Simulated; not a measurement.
# GdNi (Cmcm): equation of state, part 4 of 4

How stiff is GdNi (Cmcm)? Energies and pressures are computed at volumes on both sides of the relaxed cell and fitted.

DFT PBE, scalar-relativistic, plane waves, PAW. Earlier steps stand in the parts before.

## Step 5: Scaling the volume by 1.040

File input.yaml:

```yaml
crystal:
  lattice:
    - [1.9216386119, -5.2680234787, 0.0]
    - [1.9216386119, 5.2680234787, 0.0]
    - [0.0, 0.0, 4.2438470935]
  atoms:
    - { symbol: Gd, position: [0.861484338, 0.138515662, 0.25], spin: 7.7 }
    - { symbol: Gd, position: [0.138515662, 0.861484338, 0.75], spin: 7.7 }
    - { symbol: Ni, position: [0.5707371022, 0.4292628978, 0.25], spin: -0.05 }
    - { symbol: Ni, position: [0.4292628978, 0.5707371022, 0.75], spin: -0.05 }
basis:
  ecutwfc: 420
  ecutrho_ratio: 4
kpoints:
  mp_grid: { grid: [12, 12, 10] }
hamiltonian:
  xc: pbe
scf:
  occupations: { method: gaussian, width: 0.05 }
output:
  forces: true
  stress: true
  eigenvalues: true
  populations: true
magnetization:
  spin_polarized: true
relax:
  f_tol: 0.01
  max_steps: 40
  cell: { stress_tol: 0.1, fix: [volume] }
```

Started as:

```sh
dft run input.yaml --threads 4 --pin off --max-ram 10240MiB --backend cpu --events-out ev --progress --plain --runs-dir out
```

The program printed:

```text
Warning: RAYON_NUM_THREADS=4 ignored (pool sized by the plan → 4); use --threads N
Gd: projections on atomic orbitals take those of the free atom [Kr 4d10] 4f7 5s2 5p6 5d1 6s2, of charge +0.00 (hamiltonian.pseudopotentials.projection_atoms); the dataset's partial waves leave at most 2.5e-4 of an orbital's norm unspanned inside its sphere
Engine: dft, aarch64-unknown-linux-gnu
Pseudopotentials: kind: paw
Pseudopotential: Gd, paw, valence charge 18, recommended cutoff 420 eV (normal), Gd.paw
Pseudopotential: Ni, paw, valence charge 18, recommended cutoff 420 eV (normal), Ni.paw
Functional definition: PBE
  parameter kappa = 0.804
  parameter beta = 0.06672455060314922
  exchange = pbe_x(kappa = kappa, mu = beta*pi^2/3)
  correlation = pbe_c(beta = beta)
Crystal: 4 atoms, lattice volume = 85.923 Å³
Basis set: ecut = 420 eV, 1653 PW (Γ), exchange–correlation on 80×80×60 points (8 copies of the dense FFT grid, shifted against one another)
Bands: 53, of which v1, the nominal top of the filled ones, is band 36 counted from 1 (35 counted from 0)
Symmetry: 8 space group operations
Space group: Cmcm (ITA 63), of the structure as read, at distance tolerance 4.4e-5 Å
Magnetic group: BNS 63.457 (UNI 555), of the structure as read, at distance tolerance 4.4e-5 Å
k-points: 258 of 1440
Non-local potential: Gd, projectors of the file, l = 0: 3, l = 1: 2, l = 2: 2, l = 3: 3
Non-local potential: Ni, projectors of the file, l = 0: 3, l = 1: 2, l = 2: 3, l = 3: 1
PAW form: soft (Blöchl's): semilocal exchange-correlation on the pseudo side does not see the compensation charge
PAW one-centre angular grid: Gd, 590 points (default); XC on 64 Gauss nodes
PAW one-centre angular grid: Ni, 590 points (default); XC on 64 Gauss nodes
Initial density: superposition of atomic densities (chi_scale 0.1, normalization cell)
Starting moments: Σ|m| = 15.5 μB on 4 of 4 sites
Initial wavefunctions: pseudopotential atomic-orbital guess
Functional: x = pbe(κ = 0.804, μ = 0.2195149727645171), c = pbe(β = 0.06672455060314922)
SCF iter   1: F=—  HF=-30341.895486 eV  |F-HF|=—  |Δ(HF+E_count)|=         —  Δρ=3.58e-2 (↑1.88e-2 ↓3.58e-2)  dr2=3.32e0  dr2_m=2.63e-1  M=14.264 μB ∫|m|=14.372 μB  β_m=0.30  ethr=3.10e-3  ⟨swp⟩=6.0  Hψ=90389  notcnv=0  defer=24
Mixer restart at iter 1: flushing history
preconditioner: auto → Kerker (q_TF=auto, 2.649 Å⁻¹)  [metal: Δε(μ)=0.002 eV  Ē_g=8.994 eV  σ=0.050 eV  W_gap=0.02  n_scr=26 (ndim 8)  ℏωp=28.9 eV  f_vac=0.000  D(μ)=4.22/eV (n_scr^D=40)]
spin=Collinear: Kerker preconditioning applied to the charge; magnetization (m = ρ↑ − ρ↓) channel mixes plain (no charge-response kernel on spin).
SCF iter   2: F=—  HF=-30343.510602 eV  |F-HF|=—  |Δ(HF+E_count)|=    1.62e0  Δρ=3.08e-2 (↑1.87e-2 ↓3.08e-2)  dr2=2.96e0  dr2_m=2.08e-1  M=14.292 μB ∫|m|=14.394 μB  β_m=0.43  ethr=3.10e-3  ⟨swp⟩=2.1  Hψ=38031  notcnv=0  defer=2308
SCF iter   3: F=—  HF=-30345.743731 eV  |F-HF|=—  |Δ(HF+E_count)|=    2.23e0  Δρ=1.71e-2 (↑1.03e-2 ↓1.71e-2)  dr2=9.50e-1  dr2_m=2.29e-2  M=14.392 μB ∫|m|=14.502 μB  β_m=0.56  ethr=3.10e-3  ⟨swp⟩=3.0  Hψ=50391  notcnv=0  defer=2299
SCF iter   4: F=—  HF=-30345.139118 eV  |F-HF|=—  |Δ(HF+E_count)|=   6.05e-1  Δρ=5.48e-3 (↑3.91e-3 ↓5.48e-3)  dr2=1.48e-1  dr2_m=3.57e-3  M=14.457 μB ∫|m|=14.576 μB  β_m=0.60  ethr=1.32e-3  ⟨swp⟩=3.1  Hψ=56540  notcnv=0  defer=2364
SCF iter   5: F=—  HF=-30345.304992 eV  |F-HF|=—  |Δ(HF+E_count)|=         —  Δρ=1.63e-2 (↑1.63e-2 ↓1.35e-2)  dr2=4.59e-1  dr2_m=3.43e-3  M=14.455 μB ∫|m|=14.638 μB  β_m=0.60  ethr=2.05e-4  ⟨swp⟩=2.5  Hψ=41925  notcnv=0  defer=2356
Mixer restart at iter 5: flushing history
SCF iter   6: F=—  HF=-30345.584326 eV  |F-HF|=—  |Δ(HF+E_count)|=   2.79e-1  Δρ=1.11e-2 (↑1.03e-2 ↓1.11e-2)  dr2=2.06e-1  dr2_m=1.16e-3  M=14.456 μB ∫|m|=14.624 μB  β_m=0.48  ethr=2.05e-4  ⟨swp⟩=3.0  Hψ=60632  notcnv=0  defer=2353
SCF iter   7: F=—  HF=-30345.460766 eV  |F-HF|=—  |Δ(HF+E_count)|=   1.24e-1  Δρ=7.19e-3 (↑7.19e-3 ↓6.15e-3)  dr2=1.19e-1  dr2_m=1.37e-3  M=14.452 μB ∫|m|=14.640 μB  β_m=0.60  ethr=2.05e-4  ⟨swp⟩=3.0  Hψ=57394  notcnv=0  defer=2342
SCF iter   8: F=—  HF=-30345.502102 eV  |F-HF|=—  |Δ(HF+E_count)|=   4.13e-2  Δρ=1.74e-3 (↑1.40e-3 ↓1.74e-3)  dr2=1.03e-2  dr2_m=1.48e-4  M=14.442 μB ∫|m|=14.627 μB  β_m=0.68  ethr=1.66e-4  ⟨swp⟩=2.0  Hψ=40892  notcnv=0  defer=2346
SCF iter   9: F=—  HF=-30345.502974 eV  |F-HF|=—  |Δ(HF+E_count)|=   8.71e-4  Δρ=6.80e-4 (↑6.80e-4 ↓6.41e-4)  dr2=1.17e-3  dr2_m=1.18e-4  M=14.441 μB ∫|m|=14.620 μB  β_m=0.58  ethr=1.43e-5  ⟨swp⟩=2.5  Hψ=43318  notcnv=0  defer=2338
SCF iter  10: F=—  HF=-30345.502407 eV  |F-HF|=—  |Δ(HF+E_count)|=   5.67e-4  Δρ=2.48e-4 (↑9.58e-5 ↓2.48e-4)  dr2=4.01e-5  dr2_m=1.92e-5  M=14.439 μB ∫|m|=14.616 μB  β_m=0.77  ethr=1.62e-6  ⟨swp⟩=2.1  Hψ=42588  notcnv=0  defer=2338
SCF iter  11: F=—  HF=-30345.502543 eV  |F-HF|=—  |Δ(HF+E_count)|=   1.36e-4  Δρ=1.34e-4 (↑1.10e-4 ↓1.34e-4)  dr2=3.68e-5  dr2_m=6.79e-7  M=14.438 μB ∫|m|=14.614 μB  β_m=0.89  ethr=5.57e-8  ⟨swp⟩=2.1  Hψ=44802  notcnv=0  defer=2338
SCF iter  12: F=—  HF=-30345.502546 eV  |F-HF|=—  |Δ(HF+E_count)|=   3.19e-6  Δρ=2.47e-5 (↑1.30e-5 ↓2.47e-5)  dr2=9.92e-7  dr2_m=5.46e-8  M=14.438 μB ∫|m|=14.613 μB  β_m=0.94  ethr=5.11e-8  ⟨swp⟩=2.2  Hψ=38876  notcnv=0  defer=2338
SCF iter  13: F=—  HF=-30345.502547 eV  |F-HF|=—  |Δ(HF+E_count)|=   8.11e-7  Δρ=7.58e-6 (↑5.53e-6 ↓7.58e-6)  dr2=1.55e-7  dr2_m=3.59e-9  M=14.438 μB ∫|m|=14.613 μB  β_m=0.97  ethr=1.38e-9  ⟨swp⟩=2.0  Hψ=43070  notcnv=0  defer=2338
SCF iter  14: F=-30345.502547 eV  HF=-30345.502547 eV  |F-HF|=4.87e-8  |Δ(HF+E_count)|=   2.96e-8  Δρ=4.11e-6 (↑4.09e-6 ↓4.11e-6)  dr2=5.63e-8  dr2_m=1.13e-9  M=14.438 μB ∫|m|=14.614 μB  ethr=1.39e-10  ⟨swp⟩=11.1  Hψ=123493  notcnv=0
SCF 1 converged in 14 iterations: F = -30345.502547 eV  dr2 = 5.63e-8
relax step   1: F+E_penalty+E_count = -30345.50254707 eV  Δ(F+E_penalty+E_count) = +0.000e0 eV  max|allowed force component| = 4.697e-2 eV/Å  Δτ_max = 0.0000 Å  P = -2.637 GPa  Ω = 85.923 Å³  fix = [volume]  reactions: volume -2.637 GPa  (14 SCF iters, dr2 threshold 1.00e-7 eV, accepted)
[... 18 lines left out ...]
relax step   2: F+E_penalty+E_count = -30345.50247851 eV  Δ(F+E_penalty+E_count) = +6.856e-5 eV  max|allowed force component| = 6.290e-2 eV/Å  Δτ_max = 0.0141 Å  P = -2.485 GPa  Ω = 85.923 Å³  fix = [volume]  (11 SCF iters, dr2 threshold 1.38e-7 eV, rejected (line search))
[... 17 lines left out ...]
relax step   3: F+E_penalty+E_count = -30345.50323922 eV  Δ(F+E_penalty+E_count) = -6.922e-4 eV  max|allowed force component| = 1.806e-2 eV/Å  Δτ_max = 0.0062 Å  P = -2.529 GPa  Ω = 85.923 Å³  energy of the carried Pulay correction = +1.282e-17 eV  fix = [volume]  reactions: volume -2.529 GPa  (13 SCF iters, accepted)
[... 16 lines left out ...]
relax step   4: F+E_penalty+E_count = -30345.50346881 eV  Δ(F+E_penalty+E_count) = -2.296e-4 eV  max|allowed force component| = 5.699e-4 eV/Å  Δτ_max = 0.0057 Å  P = -2.474 GPa  Ω = 85.923 Å³  energy of the carried Pulay correction = +6.409e-18 eV  fix = [volume]  reactions: volume -2.474 GPa  (11 SCF iters, dr2 threshold 2.04e-8 eV, accepted)
[... 13 lines left out ...]
relax step   5: F+E_penalty+E_count = -30345.50346999 eV  Δ(F+E_penalty+E_count) = -1.175e-6 eV  max|allowed force component| = 5.568e-4 eV/Å  Δτ_max = 0.0000 Å  P = -2.473 GPa  Ω = 85.923 Å³  fix = [volume]  reactions: volume -2.473 GPa  stress off target by 2.51e-2 GPa on what of the cell is left free  SCF on the basis re-selected at this cell (its energy is not comparable with the rows above)  (8 SCF iters)
basis re-selected at this cell: Δ(F+E_penalty+E_count) = -1.175e-6 eV, ΔP = +0.000 GPa vs the last step (what re-selecting the basis moved, of the pressure what is left beyond the Pulay correction that the steps carried, after the strain that the cell walked since its last selection, with what the two solves' SCF thresholds leave and, on support functions, any second-order correction that the steps lacked; it is no measure of the basis error at this ecutwfc). This SCF's stress stands 2.51e-2 GPa from its target on what of the cell is left free (relax.cell.stress_tol is 1.00e-1 GPa) and its largest allowed force component is 5.57e-4 eV/Å (relax.f_tol is 1.00e-2 eV/Å): within both
SCF converged after 8 iterations
Magnetization: 14.4457 μB (43.2229 up, 28.7771 down)
Absolute magnetization: 14.6200 μB (∫|ρ↑−ρ↓|, with the PAW one-centre terms)
Spin contamination: 0.0566 ħ² per cell (⟨S²⟩ above its minimum at these occupations)
Per-site moments (μB) at R_I (Å): [(6.9994773706195, 1.204097400701929), (6.9994773706195, 1.204097400701929), (-0.034415198161365054, 1.0623186189035372), (-0.034415198161364464, 1.0623186189035372)]
Free energy (F): -30345.503470 eV
Harris-Foulkes:  -30345.503470 eV  (|F-HF|=7.28e-11)
Internal energy: -30345.498963 eV  (E = F + TS)
E sigma→0 (E₀):  -30345.501216 eV
Entropy (-TS):   -0.004507 eV (-1.127 meV/atom)
Fermi energy:    13.955967 eV
--- Per-component energies (eV) ---
  E_band       = -703.889917
  E_kinetic    = 1372.795546
  E_local      = -12813.244914  (includes V_loc(G=0)·N_el)
  E_nonlocal   = 1855.557510
  E_hartree    = 5437.697328
  E_xc         = -634.801727
  E_vxc        = -722.641094  (∫ρ·V_xc dr)
  E_paw        = -16165.312657  (= ΣΔE_a)
  E_vpaw       = -1271.751588  (= ΣTr[D̂ρ^β])
  E_aug_tail   = 0.001003  (compensation charges beyond the density's cutoff)
  E_ewald      = -9398.191052
  E_smearing   = -0.004507  (= −TS)
  E_closure    = 0.000000  (closes the sum)
  Σ components = -30345.503470   (vs F -30345.503470, Δ=0.00e0)
--- Forces (eV/Å), atoms counted from 1 ---
  atom   1  Gd    -0.00000000    -0.00055679     0.00000000
  atom   2  Gd     0.00000000     0.00055679    -0.00000000
  atom   3  Ni     0.00000000     0.00055489    -0.00000000
  atom   4  Ni    -0.00000000    -0.00055489     0.00000000
  max |Σ_I F_I| component: 1.08e-19 eV/Å
--- Stress (GPa, compression-positive) ---
       -2.484284      -0.000000       0.000000
       -0.000000      -2.448433       0.000000
        0.000000       0.000000      -2.487770
  P = ⅓ Tr σ = -2.4735 GPa (-24.735 kbar)
--- Band table (eV; the first three rows and the last of 516) ---
  k-point 0 ↑: bands = ["-88.8694", "-88.8623", "-49.2993", "-49.2791", "-49.2728", "-49.2654", "-49.2578", "-49.2480", "-30.9772", "-30.9268", "-8.6420", "-8.4778", "-8.3083", "-8.2362", "-8.2288", "-8.2041", "7.7190", "9.4686", "9.4858", "9.4950", "9.5016", "9.5090", "9.5150", "9.5259", "9.5337", "9.5497", "9.5562", "9.5564", "9.5629", "9.5681", "9.5752", "10.8168", "11.1866", "11.4659", "11.6106", "11.8297", "12.2689", "12.6265", "12.6803", "12.6975", "12.8262", "12.9754", "14.7994", "14.8301", "14.9086", "15.7345", "15.9100", "16.2185", "17.1392", "17.4788", "18.0307", "18.5526", "19.0725"]
[... 3 lines left out ...]
--- Relaxed structure (4 steps of the walk, 3 accepted, 1 SCFs on fresh bases) ---
  F+E_penalty+E_count = -30345.50346999 eV   max|allowed force component| = 5.568e-4 eV/Å   (the final SCF, on the basis selected at the relaxed cell)
  cell:  # Å, volume = 85.9229 Å³
    - [1.9234799058278624, -5.286538292700598, 2.785911664863929e-19]
    - [1.9234799058278624, 5.286538292700598, -2.785911664863931e-19]
    - [-1.852239605040777e-34, -2.244292032767879e-19, 4.224935762649613]
  atoms:
    - { symbol: Gd, position: [0.8619929952888757, 0.13800700471112448, 0.25] }
    - { symbol: Gd, position: [0.13800700471112448, 0.8619929952888757, 0.75] }
    - { symbol: Ni, position: [0.5696582611724683, 0.4303417388275317, 0.25] }
    - { symbol: Ni, position: [0.4303417388275317, 0.5696582611724683, 0.75] }
--- Löwdin populations: 4 sites ---
  site symbol       q [e]    m [muB]
     0     Gd     18.0340     7.2570
     1     Gd     18.0340     7.2570
     2     Ni     17.7872    -0.0513
     3     Ni     17.7872    -0.0513
  spilling = 0.004966 (of n_electrons = 72.000000)
```

It took 4.9 min on 4 threads of Arm Neoverse V1, shared host; peak memory 1.7 GiB.

Relaxation path:

| step | energy from step 1 (meV/atom) | largest force component (eV/Å) | pressure (GPa) | volume (Å³/atom) |
| --- | --- | --- | --- | --- |
| 1 | 0.0 | 0.047 | -2.64 | 21.481 |
| 2 | 0.0 | 0.063 | -2.48 | 21.481 |
| 3 | -0.2 | 0.018 | -2.53 | 21.481 |
| 4 | -0.2 | 0.001 | -2.47 | 21.481 |
| 5 | -0.2 | 0.001 | -2.47 | 21.481 |

Step 1 is the start. Step 2 was tried and not accepted. Step 5 repeats the geometry before it on a plane-wave basis chosen anew for the final cell, which leaves the energy as it was. The run keeps the 8 symmetry operations that it found, so it can't reach a distortion that breaks them.

This gives: volume 21.481 Å³/atom, pressure -2.47 GPa, no gap, moments in the atoms' spheres Gd 7.00 μB.

## Step 6: Energy and pressure against volume

Energies have the smearing extrapolated to zero and count from the lowest point.

| volume (Å³/atom) | energy (meV/atom) | pressure (GPa) | gap (eV) | moment of atom 1 (μB) |
| --- | --- | --- | --- | --- |
| 19.828 | 7.64 | 3.07 | metal | 6.98 |
| 20.241 | 1.91 | 1.50 | metal | 6.99 |
| 20.655 | 0.00 | 0.00 | metal | 6.99 |
| 21.068 | 1.64 | -1.29 | metal | 7.00 |
| 21.481 | 6.51 | -2.47 | metal | 7.00 |

volume (Å³/atom), energy (meV/atom) and a bar:
```
    19.83        7.6 ##############################
    20.24        1.9 #######
    20.65        0.0 
    21.07        1.6 ######
    21.48        6.5 ##########################
```

## Step 7: Outcome

What follows sums up all 4 parts.

```
          quantity           value
                V0  20.664 Å³/atom
                B0          68 GPa
scatter of the fit  0.004 meV/atom
```

**Reading.** The fitted minimum lies at 20.66 Å³/atom, and the bulk modulus is 68 GPa. One per cent of compression takes about 0.68 GPa. These are values at 0 K without zero-point motion. No U acts on the 4f shell, so its levels can lie too near the Fermi level. Spin–orbit coupling is left out, though the cell holds Gd; it splits the 4f levels.
